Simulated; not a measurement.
# Mg: elastic constants

How stiff is the crystal, and how unevenly? Runs: reference run (LAPW); at 30 GPa (LAPW). Companion runs by PAW are cited.

This is Mg in the bcc structure; at room conditions it is hcp.

Computed with an electronic-structure code (DFT PBEsol, all-electron LAPW, scalar-relativistic unless said, unless a step's input says otherwise).

1 further run of the same task is left out (it didn't finish).

## Step 1: The system as given

The structure is cubic, space group Im-3m (No. 229). Conventional cell: a = 3.556 Å, b = 3.556 Å, c = 3.556 Å, α = 90.00°, β = 90.00°, γ = 90.00°. Around Mg (site symmetry m-3m) lie 8 Mg at 3.08 Å.

Structure file:

```xyz
1
Lattice="-1.7780 1.7780 1.7780 1.7780 -1.7780 1.7780 1.7780 1.7780 -1.7780" Properties=species:S:1:pos:R:3 pbc="T T T"
Mg    0.0000    0.0000    0.0000
```

Cartesian axes are those of the input's lattice vectors. The structure goes back to a database entry.

## Step 2: Reference run, LAPW

Contents of input.yaml:

```yaml
crystal:
  lattice:
    - [-1.7780061364, 1.7780061364, 1.7780061364]
    - [1.7780061364, -1.7780061364, 1.7780061364]
    - [1.7780061364, 1.7780061364, -1.7780061364]
  atoms:
    - { symbol: Mg, position: [0.0, 0.0, 0.0] }
kpoints:
  mp_grid: { grid: [26, 26, 26] }
scf:
  occupations: { method: fermi_dirac, width: 0.08 }
hamiltonian:
  xc: pbesol
  pseudopotentials: { kind: all_electron, lapw: { basis_error: 0.0005 } }
elastic:
  mode: relaxed_ion
  stencil: two_point
  amplitude: 0.003
```

The run is started by

```
dft run input.yaml --threads 1 --pin off --max-ram 2560MiB --backend cpu --events-out ev --progress --plain --runs-dir out
```

What it wrote:

```text
LAPW: plane waves up to 6.116 Å⁻¹, error target 5.0e-4 eV per atom; small_component_spin mean_spin; Mg in spheres of 1.494 Å, 10 of its electrons in bands, Dirac shells [] (how accurate: hamiltonian.pseudopotentials.lapw.basis_error, Limitations)
Engine: dft
Pseudopotentials: kind: all_electron
Pseudopotential: Mg, LAPW, valence charge 10, lapw/all_electron/scalar/gaussian/Mg, Koelling and Harmon's equation, gaussian nucleus
Functional definition: PBEsol
  exchange = pbesol_x
  correlation = pbesol_c
Crystal: 1 atoms, lattice volume = 22.483 Å³
Basis set: ecut = 142.5366695610497 eV, 79 PW (Γ), exchange–correlation at level 2
Bands: 9, of which v1, the nominal top of the filled ones, is band 5 counted from 1 (4 counted from 0)
Symmetry: 48 space group operations
Space group: Im-3m (ITA 229), of the structure as read, at distance tolerance 2.8e-5 Å
k-points: 511 of 17576
Non-local potential: Mg, projectors of the file, none
Initial density: superposition of atomic densities (chi_scale 0.1, normalization cell)
Initial wavefunctions: plane waves of lowest kinetic energy (no species holds an atomic orbital)
Functional: x = pbesol(κ = 0.804, μ = 0.12345679012345678), c = pbesol(β = 0.046)
iter 1 solved again at ethr=1.82e-4 eV; its pass at ethr=1.00e-1 eV (dr2=1.82e-2 eV) is discarded
SCF iter   1: F=—  HF=-5439.633395 eV  |F-HF|=—  |Δ(HF+E_count)|=         —  Δρ=9.26e-3  dr2=1.83e-2  ethr=1.82e-4  ⟨swp⟩=3.1  Hψ=36106  notcnv=0
preconditioner: auto → none  [metal: Δε(μ)=0.004 eV  Ē_g=10.161 eV  σ=0.080 eV  W_gap=0.01  n_scr=0 (ndim 8)  ℏωp=11.1 eV  f_vac=0.000  D(μ)=0.41/eV (n_scr^D=0)]
SCF iter   2: F=—  HF=-5439.624421 eV  |F-HF|=—  |Δ(HF+E_count)|=   8.97e-3  Δρ=4.46e-3  dr2=4.22e-3  ethr=1.82e-4  ⟨swp⟩=2.0  Hψ=12318  notcnv=0
iter 3 solved again at ethr=3.51e-8 eV; its pass at ethr=4.22e-5 eV (dr2=3.51e-6 eV) is discarded
SCF iter   3: F=—  HF=-5439.622497 eV  |F-HF|=—  |Δ(HF+E_count)|=   1.92e-3  Δρ=1.34e-4  dr2=3.52e-6  ethr=3.51e-8  ⟨swp⟩=2.3  Hψ=21754  notcnv=0
SCF iter   4: F=—  HF=-5439.622450 eV  |F-HF|=—  |Δ(HF+E_count)|=   4.73e-5  Δρ=1.89e-5  dr2=4.67e-8  ethr=3.51e-8  ⟨swp⟩=2.0  Hψ=12324  notcnv=0
SCF iter   5: F=—  HF=-5439.622450 eV  |F-HF|=—  |Δ(HF+E_count)|=   1.83e-7  Δρ=2.48e-6  dr2=1.13e-9  ethr=4.67e-10  ⟨swp⟩=2.3  Hψ=12534  notcnv=0
SCF iter   6: F=—  HF=-5439.622450 eV  |F-HF|=—  |Δ(HF+E_count)|=   4.68e-9  Δρ=6.85e-8  dr2=6.21e-13  ethr=1.13e-11  ⟨swp⟩=2.3  Hψ=12472  notcnv=0
SCF iter   7: F=-5439.622450 eV  HF=-5439.622450 eV  |F-HF|=5.46e-12  |Δ(HF+E_count)|=  1.82e-12  Δρ=2.66e-9  dr2=1.34e-15  ethr=1.00e-12  ⟨swp⟩=2.0  Hψ=12321  notcnv=0
SCF 1 converged in 7 iterations: F = -5439.622450 eV  dr2 = 1.34e-15
Crystal: 1 atoms, lattice volume = 22.416 Å³
Basis set: ecut = 142.82245748924956 eV, 79 PW (Γ), exchange–correlation at level 2
Symmetry: 16 space group operations
k-points: 1330 of 17576
Initial density: handed on by an earlier stage of this run
Initial wavefunctions: plane waves of lowest kinetic energy (no species holds an atomic orbital; no wavefunctions were taken with the density)
iter 1 solved again at ethr=6.45e-9 eV; its pass at ethr=1.00e-1 eV (dr2=6.45e-7 eV) is discarded
SCF iter   1: F=—  HF=-5439.622428 eV  |F-HF|=—  |Δ(HF+E_count)|=         —  Δρ=3.79e-5  dr2=3.73e-7  ethr=6.45e-9  ⟨swp⟩=6.9  Hψ=126597  notcnv=0
preconditioner: auto → none  [metal: Δε(μ)=0.002 eV  Ē_g=10.170 eV  σ=0.080 eV  W_gap=0.01  n_scr=0 (ndim 8)  ℏωp=11.1 eV  f_vac=0.000  D(μ)=0.41/eV (n_scr^D=0)]
SCF iter   2: F=—  HF=-5439.622428 eV  |F-HF|=—  |Δ(HF+E_count)|=   5.91e-8  Δρ=1.79e-5  dr2=8.08e-8  ethr=3.73e-9  ⟨swp⟩=2.0  Hψ=31953  notcnv=0
iter 3 solved again at ethr=3.26e-12 eV; its pass at ethr=8.08e-10 eV (dr2=3.26e-10 eV) is discarded
SCF iter   3: F=—  HF=-5439.622428 eV  |F-HF|=—  |Δ(HF+E_count)|=   6.08e-9  Δρ=1.35e-6  dr2=3.21e-10  ethr=3.26e-12  ⟨swp⟩=2.3  Hψ=56570  notcnv=0
SCF iter   4: F=—  HF=-5439.622428 eV  |F-HF|=—  |Δ(HF+E_count)|=   1.34e-9  Δρ=2.27e-7  dr2=5.66e-12  ethr=3.21e-12  ⟨swp⟩=2.0  Hψ=31953  notcnv=0
SCF iter   5: F=-5439.622428 eV  HF=-5439.622428 eV  |F-HF|=5.46e-12  |Δ(HF+E_count)|=  4.00e-11  Δρ=3.92e-9  dr2=1.96e-15  ethr=1.00e-12  ⟨swp⟩=2.0  Hψ=31953  notcnv=0
SCF 2 converged in 5 iterations: F = -5439.622428 eV  dr2 = 1.96e-15
Crystal: 1 atoms, lattice volume = 22.551 Å³
Basis set: ecut = 142.25230700999828 eV, 79 PW (Γ), exchange–correlation at level 2
iter 1 solved again at ethr=3.29e-9 eV; its pass at ethr=1.00e-1 eV (dr2=3.29e-7 eV) is discarded
SCF iter   1: F=—  HF=-5439.622430 eV  |F-HF|=—  |Δ(HF+E_count)|=         —  Δρ=3.71e-5  dr2=3.59e-7  ethr=3.29e-9  ⟨swp⟩=7.1  Hψ=128960  notcnv=0
preconditioner: auto → none  [metal: Δε(μ)=0.002 eV  Ē_g=10.133 eV  σ=0.080 eV  W_gap=0.01  n_scr=0 (ndim 8)  ℏωp=11.1 eV  f_vac=0.000  D(μ)=0.41/eV (n_scr^D=0)]
SCF iter   2: F=—  HF=-5439.622430 eV  |F-HF|=—  |Δ(HF+E_count)|=   7.34e-8  Δρ=1.76e-5  dr2=7.81e-8  ethr=3.29e-9  ⟨swp⟩=2.0  Hψ=32001  notcnv=0
iter 3 solved again at ethr=3.47e-12 eV; its pass at ethr=7.81e-10 eV (dr2=3.47e-10 eV) is discarded
SCF iter   3: F=—  HF=-5439.622430 eV  |F-HF|=—  |Δ(HF+E_count)|=   8.03e-9  Δρ=1.38e-6  dr2=3.42e-10  ethr=3.47e-12  ⟨swp⟩=2.2  Hψ=56438  notcnv=0
SCF iter   4: F=—  HF=-5439.622430 eV  |F-HF|=—  |Δ(HF+E_count)|=   2.01e-9  Δρ=2.24e-7  dr2=5.59e-12  ethr=3.42e-12  ⟨swp⟩=2.0  Hψ=32001  notcnv=0
SCF iter   5: F=-5439.622430 eV  HF=-5439.622430 eV  |F-HF|=9.09e-13  |Δ(HF+E_count)|=  6.28e-11  Δρ=4.16e-9  dr2=2.35e-15  ethr=1.00e-12  ⟨swp⟩=2.0  Hψ=32001  notcnv=0
SCF 3 converged in 5 iterations: F = -5439.622430 eV  dr2 = 2.35e-15
Basis set: ecut = 142.53688336645496 eV, 79 PW (Γ), exchange–correlation at level 2
Symmetry: 8 space group operations
k-points: 2471 of 17576
iter 1 solved again at ethr=6.73e-9 eV; its pass at ethr=1.00e-1 eV (dr2=6.73e-7 eV) is discarded
SCF iter   1: F=—  HF=-5439.622429 eV  |F-HF|=—  |Δ(HF+E_count)|=         —  Δρ=5.04e-5  dr2=7.67e-7  ethr=6.73e-9  ⟨swp⟩=6.8  Hψ=234721  notcnv=0
preconditioner: auto → none  [metal: Δε(μ)=0.001 eV  Ē_g=10.152 eV  σ=0.080 eV  W_gap=0.00  n_scr=0 (ndim 8)  ℏωp=11.1 eV  f_vac=0.000  D(μ)=0.41/eV (n_scr^D=0)]
SCF iter   2: F=—  HF=-5439.622429 eV  |F-HF|=—  |Δ(HF+E_count)|=   7.50e-8  Δρ=2.31e-5  dr2=1.59e-7  ethr=6.73e-9  ⟨swp⟩=2.0  Hψ=59531  notcnv=0
iter 3 solved again at ethr=1.00e-12 eV; its pass at ethr=1.59e-9 eV (dr2=1.27e-11 eV) is discarded
SCF iter   3: F=—  HF=-5439.622429 eV  |F-HF|=—  |Δ(HF+E_count)|=   1.18e-8  Δρ=4.18e-7  dr2=1.24e-11  ethr=1.00e-12  ⟨swp⟩=3.0  Hψ=107433  notcnv=0
SCF iter   4: F=—  HF=-5439.622429 eV  |F-HF|=—  |Δ(HF+E_count)|=  9.37e-11  Δρ=6.17e-8  dr2=3.67e-13  ethr=1.00e-12  ⟨swp⟩=2.0  Hψ=59531  notcnv=0
SCF iter   5: F=—  HF=-5439.622429 eV  |F-HF|=—  |Δ(HF+E_count)|=  1.10e-10  Δρ=4.16e-9  dr2=2.35e-15  ethr=1.00e-12  ⟨swp⟩=2.0  Hψ=59531  notcnv=0
SCF iter   6: F=-5439.622429 eV  HF=-5439.622429 eV  |F-HF|=9.09e-13  |Δ(HF+E_count)|=  5.18e-11  Δρ=7.37e-10  dr2=3.08e-17  ethr=1.00e-12  ⟨swp⟩=2.0  Hψ=59531  notcnv=0
SCF 4 converged in 6 iterations: F = -5439.622429 eV  dr2 = 3.08e-17
iter 1 solved again at ethr=1.22e-8 eV; its pass at ethr=1.00e-1 eV (dr2=1.22e-6 eV) is discarded
SCF iter   1: F=—  HF=-5439.622429 eV  |F-HF|=—  |Δ(HF+E_count)|=         —  Δρ=5.04e-5  dr2=7.67e-7  ethr=1.22e-8  ⟨swp⟩=6.6  Hψ=230747  notcnv=0
SCF iter   2: F=—  HF=-5439.622429 eV  |F-HF|=—  |Δ(HF+E_count)|=   7.47e-8  Δρ=2.31e-5  dr2=1.59e-7  ethr=7.67e-9  ⟨swp⟩=2.0  Hψ=59531  notcnv=0
iter 3 solved again at ethr=1.00e-12 eV; its pass at ethr=1.59e-9 eV (dr2=1.27e-11 eV) is discarded
SCF iter   3: F=—  HF=-5439.622429 eV  |F-HF|=—  |Δ(HF+E_count)|=   1.17e-8  Δρ=4.17e-7  dr2=1.24e-11  ethr=1.00e-12  ⟨swp⟩=3.0  Hψ=107481  notcnv=0
SCF iter   4: F=—  HF=-5439.622429 eV  |F-HF|=—  |Δ(HF+E_count)|=  1.34e-10  Δρ=6.35e-8  dr2=3.67e-13  ethr=1.00e-12  ⟨swp⟩=2.0  Hψ=59531  notcnv=0
SCF iter   5: F=—  HF=-5439.622429 eV  |F-HF|=—  |Δ(HF+E_count)|=  1.41e-10  Δρ=7.40e-9  dr2=5.84e-15  ethr=1.00e-12  ⟨swp⟩=2.0  Hψ=59531  notcnv=0
SCF iter   6: F=-5439.622429 eV  HF=-5439.622429 eV  |F-HF|=7.28e-12  |Δ(HF+E_count)|=  7.19e-11  Δρ=7.24e-10  dr2=3.31e-17  ethr=1.00e-12  ⟨swp⟩=2.0  Hψ=59531  notcnv=0
SCF 5 converged in 6 iterations: F = -5439.622429 eV  dr2 = 3.31e-17
SCF converged after 7 iterations
Free energy (F): -5439.622450 eV
Harris-Foulkes:  -5439.622450 eV  (|F-HF|=5.46e-12)
Internal energy: -5439.613683 eV  (E = F + TS)
E sigma→0 (E₀):  -5439.618067 eV
Entropy (-TS):   -0.008767 eV (-8.767 meV/atom)
Fermi energy:    5.557071 eV
--- Per-component energies (eV) ---
  E_band       = -357.479163
  E_kinetic    = 5445.512918
  E_xc         = -435.417518
  E_electrostatic = -10449.709084  (all electrons and nuclei)
  E_smearing   = -0.008767  (= −TS)
  E_closure    = 0.000000  (closes the sum)
  E_atoms      = -5437.931191  (free atoms, spherical and without spin; not in F)
  Σ components = -5439.622450   (vs F -5439.622450, Δ=0.00e0)
  Basis errors (estimates in eV, not in F): energy 1.5e-4 per atom: plane waves 1.4e-4 (7.8e-5 summed), levels above the bands 3.5e-45, relativity 1.8e-9, radial functions 1.6e-6, core shells 1.3e-16; eigenvalues (radial functions only) 2.3e-5; not estimated: angular momenta, meshes, grids; target (lapw.basis_error) 5.0e-4; muffin-tin radii Mg 1.494 Å
--- Forces (eV/Å), atoms counted from 1 ---
  atom   1  Mg    -0.00000000    -0.00000000     0.00000000
  max |Σ_I F_I| component: 3.29e-32 eV/Å
--- Stress (GPa, compression-positive) ---
        0.001155       0.000000      -0.000000
        0.000000       0.001155       0.000000
       -0.000000       0.000000       0.001155
  P = ⅓ Tr σ = 0.0012 GPa (0.012 kbar)
--- Band table (eV; the first three rows and the last of 511) ---
  k-point 0: bands = ["-70.1667", "-37.0955", "-37.0955", "-37.0955", "-1.4983", "18.6672", "18.6672", "18.6672", "20.7134"]
  k-point 1: bands = ["-70.1666", "-37.0960", "-37.0957", "-37.0955", "-1.4628", "18.2176", "18.4666", "18.4772", "20.1882"]
  k-point 2: bands = ["-70.1665", "-37.0976", "-37.0962", "-37.0955", "-1.3567", "17.1156", "17.9966", "18.0573", "19.5332"]
  k-point 510: bands = ["-70.1601", "-37.1225", "-37.1225", "-37.1225", "9.4378", "9.4378", "9.4378", "9.5447", "9.5447"]
--- Elastic constants: 2 strain directions × 2 members + reference (group order 48) ---
  dense FFT box of the reference and of every strained cell: 12×12×12
  strains applied: 11, 23; error gains: componentwise 1.00 (the most a stress slope's error grows in a printed constant), spectral 1.73 (1 for all six strains in a standard setting)
  C = ∂σ_k/∂η_j (tension-positive GPa; Voigt order 11 22 33 23 13 12):
        33.598     37.959     37.959     -0.000      0.000      0.000
        37.959     33.598     37.959      0.000      0.000     -0.000
        37.959     37.959     33.598      0.000     -0.000      0.000
         0.000     -0.000     -0.000     33.915      0.000     -0.000
        -0.000      0.000     -0.000     -0.000     33.915     -0.000
         0.000     -0.000     -0.000     -0.000      0.000     33.915
  reference stress σ⁰ (GPa):     -0.001     -0.001     -0.001     -0.000      0.000     -0.000
  no Pulay correction (none for the plane-wave cutoff is built on LAPW): the batch's stresses and constants are at fixed plane waves
  C* (energy form; C + prestress term) asymmetry max|C*_kj − C*_jk| = 7.105e-15 GPa — a small one proves nothing (zero by symmetry where the batch's group is 432, −43m or m−3m); a large one is finite-difference/SCF noise where every solve meets its electron count
  moduli (Voigt/Reuss/Hill, GPa): K = 36.51/36.51/36.51   G = 19.48/-6.03/6.72   E = 19.00   ν = 0.413
  mechanically stable: NO (min eigenvalue of sym C = -4.36 GPa)
  where every solve meets its electron count the energy-path curvature estimates C_jj along a normal strain and C_jj − ¼(σ⁰_aa + σ⁰_bb) along a shear (ab), closely only under elastic.basis: deformed
  strain η (Voigt 11):  stress-route row diagonal C_11 = 33.60 GPa, energy-path curvature d²(F+E_count)/dδ²/Ω₀ = 33.59 GPa
         δ    σ_11 (GPa)             F (eV)   n_scf  n_hpsi   n_pw
    -3.000e-3      -0.1029       -5439.6224283       5  292044     96   relax 0 steps, max|allowed force component| 0.00e0 eV/Å
     3.000e-3       0.0986       -5439.6224296       5  294427     96   relax 0 steps, max|allowed force component| 0.00e0 eV/Å
  strain η (Voigt 23):  stress-route row diagonal C_44 = 33.91 GPa, energy-path curvature d²(F+E_count)/dδ²/Ω₀ = 33.92 GPa
         δ    σ_23 (GPa)             F (eV)   n_scf  n_hpsi   n_pw
    -3.000e-3      -0.1017       -5439.6224287       6  604454     96   relax 0 steps, max|allowed force component| 0.00e0 eV/Å
     3.000e-3       0.1017       -5439.6224287       6  600542     96   relax 0 steps, max|allowed force component| 0.00e0 eV/Å
```

Wall time 2.2 min (1 thread of Intel Xeon Platinum 8488C (Sapphire Rapids), shared host); peak memory 1 GiB.

No table is drawn from this run.

(Continued in part 2 of 2.)
